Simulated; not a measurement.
# TiFe (Pm-3m): cell relaxations under several functionals

Wanted for TiFe (Pm-3m): cell relaxations under several functionals.

Computed with an electronic-structure code, driven from Python. The levels of theory stand in the script.

## (1) Starting point

It takes space group Pm-3m (No. 221, cubic). The conventional cell has a = 2.976 Å, b = 2.976 Å, c = 2.976 Å, α = 90.00°, β = 90.00°, γ = 90.00°. Ti (site symmetry m-3m) has 8 Fe at 2.58 Å in its first shell of neighbours. Around Fe (site symmetry m-3m) lie 8 Ti at 2.58 Å.

No structure file is read: the coordinates are typed or built in the script.

## (2) The script

File lattice_tife.py:

```python
'''Relaxed cell of TiFe under several functionals.'''

import warnings

import dft as az
import numpy as np

def edges_and_angles(cell):
    cell = np.asarray(cell)
    a, b, c = np.linalg.norm(cell, axis=1)
    cosines = cell[1] @ cell[2] / (b * c), cell[0] @ cell[2] / (a * c), cell[0] @ cell[1] / (a * b)
    return (a, b, c, *np.degrees(np.arccos(cosines)))

warnings.simplefilter('ignore', az.DeckWarning)

xtal = (
    az.Lattice.cubic(2.976)
    .space_group(221)
    .atom('Ti', (0.5, 0.5, 0.5))
    .atom('Fe', (0.0, 0.0, 0.0))
    .moments(Fe=3.5)
)

setup = xtal.calculation()
setup = setup.kpoints(spacing=0.19)
setup = setup.occupations(az.OccupationsMethod.GAUSSIAN, width=0.1)
setup = setup.spin('collinear').relax(cell=True, max_steps=100)

levels = [('lda', 'none'), ('pbesol', 'd3bj'), ('blyp', 'd3bj')]
print('level            a       b       c    alpha   beta  gamma  V/atom  steps')
for name, dispersion in levels:
    seen = []
    run = setup.functional(name, dispersion=dispersion).session().plan()
    outcome = run.execute(on_event=lambda e: seen.append(e) if e['event'] == 'relax_step' else None)
    cell = outcome.lattice.cell_ang
    label = name if dispersion == 'none' else f'{name}+{dispersion}'
    print('{:13s} {:7.4f} {:7.4f} {:7.4f} {:6.2f} {:6.2f} {:6.2f}'.format(label, *edges_and_angles(cell)), f'{abs(np.linalg.det(cell)) / len(outcome.lattice.sites):7.3f} {len(seen):5d}')
```

## (3) The input behind the calls

The package turns the script's settings into the engine's input (first run):

```yaml
crystal:
  lattice:
    bravais: cubic
    a: 2.976
  space_group: 221
  atoms:
    - { symbol: Ti, position: [0.5, 0.5, 0.5] }
    - { symbol: Fe, position: [0.0, 0.0, 0.0] }
kpoints:
  mp_grid:
    kspacing: 0.19
hamiltonian:
  xc: lda
  dispersion: none
magnetization:
  spin_polarized: true
  per_species:
    Fe: 3.5
scf:
  occupations:
    method: gaussian
    width: 0.1
relax:
  max_steps: 100
  cell: {}
```

## (4) Launch

Command:

```sh
$ python lattice_tife.py
```

Standard output:

```text
level            a       b       c    alpha   beta  gamma  V/atom  steps
RunWarning: the starting moments were not kept: the SCF closed with an absolute magnetisation of 1.3e-6 μB, where they sum to 3.5 μB in size (1 site). That is at most 0.1 of that sum. Measured as dr2_m measures the in/out step, that magnetisation stands 1.0e-12 eV from none, at or under the dr2_threshold of 1.0e-7 eV: [...]
lda            2.8859  2.8859  2.8859  90.00  90.00  90.00  12.018     7
pbesol+d3bj    2.8846  2.8846  2.8846  90.00  90.00  90.00  12.001     5
blyp+d3bj      2.9017  2.9017  2.9017  90.00  90.00  90.00  12.216     5
```

(Warnings from the package without file and line, shortened, repeats left out.)

Wall time 81 s (1 thread of Arm Neoverse V2, shared host); peak memory 0.5 GiB.

## (5) Inputs of later runs

The engine's inputs for the other runs:

Run 2, against run 1:

```diff
@@ -13,2 +13,2 @@
-  xc: lda
-  dispersion: none
+  xc: pbesol
+  dispersion: d3bj
```

Run 3, against run 1:

```diff
@@ -13,2 +13,2 @@
-  xc: lda
-  dispersion: none
+  xc: blyp
+  dispersion: d3bj
```

## (6) Run by run

The 3 runs, in the order started:

| run | functional | dispersion | energy (eV/atom) | final volume (Å³/atom) | pressure (GPa) | SCF cycles in all | CPU time (s) |
| --- | --- | --- | --- | --- | --- | --- | --- |
| 1 | lda | none | -3435.6710 | 12.02 | 0.00 | 73 | 31 |
| 2 | pbesol | d3bj | -3462.3938 | 12.00 | 0.00 | 56 | 24 |
| 3 | blyp | d3bj | -3498.7359 | 12.22 | -0.04 | 53 | 24 |

Energies are free energies F = E - TS of the smeared occupations. Totals hang on method, basis and potentials, so only like runs compare.

## (7) How the relaxation of run 1 went

Step by step:

| step | E - E(step 1) (eV/cell) | largest force component (eV/Å) | pressure (GPa) | volume (Å³) |
| --- | --- | --- | --- | --- |
| 1 | 0.0000 | 0.0000 | -17.25 | 26.36 |
| 2 | -0.1359 | 0.0000 | 1.14 | 23.92 |
| 3 | -0.1362 | 0.0000 | -0.17 | 24.06 |
| 4 | -0.1362 | 0.0000 | 0.00 | 24.04 |
| 5 | -0.1351 | 0.0000 | -0.08 | 24.04 |
| 6 | -0.1352 | 0.0000 | 0.00 | 24.04 |
| 7 | -0.1352 | 0.0000 | 0.00 | 24.04 |

Step 1 is the start. Steps 5, 7 each repeat the geometry before them on a plane-wave basis chosen anew, so the energy can jump there without any move.

|  | before | after | change |
| --- | --- | --- | --- |
| a (Å) | 2.976 | 2.886 | -3.0 % |
| b (Å) | 2.976 | 2.886 | -3.0 % |
| c (Å) | 2.976 | 2.886 | -3.0 % |
| volume (Å³/atom) | 13.18 | 12.02 | -8.8 % |
| shortest distance (Å) | 2.577 | 2.499 | -3.0 % |
| space group (0.01 Å) | Pm-3m | Pm-3m | same |

The run keeps the 48 symmetry operations of the start, so it could not have lowered the symmetry.

## (8) How the relaxation of run 3 went

The steps of the relaxation:

```
step  energy from step 1 (eV/cell)  largest force component (eV/Å)  pressure (GPa)  volume (Å³)
   1                        0.0000                          0.0000          -13.89        26.36
   2                       -0.0900                          0.0000            0.41        24.38
   3                       -0.0900                          0.0000           -0.05        24.44
   4                       -0.0900                          0.0000            0.00        24.43
   5                       -0.0893                          0.0000           -0.04        24.43
```

Step 1 is the start. Step 5 repeats the geometry before it on a plane-wave basis chosen anew for that cell, so its energy need not be comparable with the rows above.

|  | before | after | change |
| --- | --- | --- | --- |
| a (Å) | 2.976 | 2.902 | -2.5 % |
| b (Å) | 2.976 | 2.902 | -2.5 % |
| c (Å) | 2.976 | 2.902 | -2.5 % |
| volume (Å³/atom) | 13.18 | 12.22 | -7.3 % |
| shortest distance (Å) | 2.577 | 2.513 | -2.5 % |
| space group (0.01 Å) | Pm-3m | Pm-3m | same |

Forces and stress were held to the start's 48 operations: a distortion of lower symmetry was not tested.

## (9) What came out

| quantity | value |
| --- | --- |
| runs compared | 3 |
| relaxed volume | 12.00 (pbesol d3bj) to 12.22 Å³/atom (blyp d3bj) |

In words: From smallest to largest: PBEsol+D3BJ (12.00 Å³ an atom, -8.9 % against the start), LDA (12.02 Å³ an atom, -8.8 % against the start) and BLYP+D3BJ (12.22 Å³ an atom, -7.3 % against the start). The spread is 1.8 % in volume. In run 1, the volume shrank by 8.8 % over 4 moves, and the space group stayed Pm-3m. In run 3, over 3 moves the cell shrank by 7.3 % in volume, and the space group stayed Pm-3m. The SCF didn't keep the moments it started from (some shrank, vanished or turned); what is printed is the state reached. Forces vanish by symmetry, so the ions can't move, and the end may be a saddle. BLYP and dispersion corrections can be off by several per cent in the lattices of metals, and by several GPa in the pressure at a fixed cell. The script silences the warnings on its input, which a real study should read. The starting moments were not kept in at least one run, so it stands on a weaker or other magnetic state than the one typed.
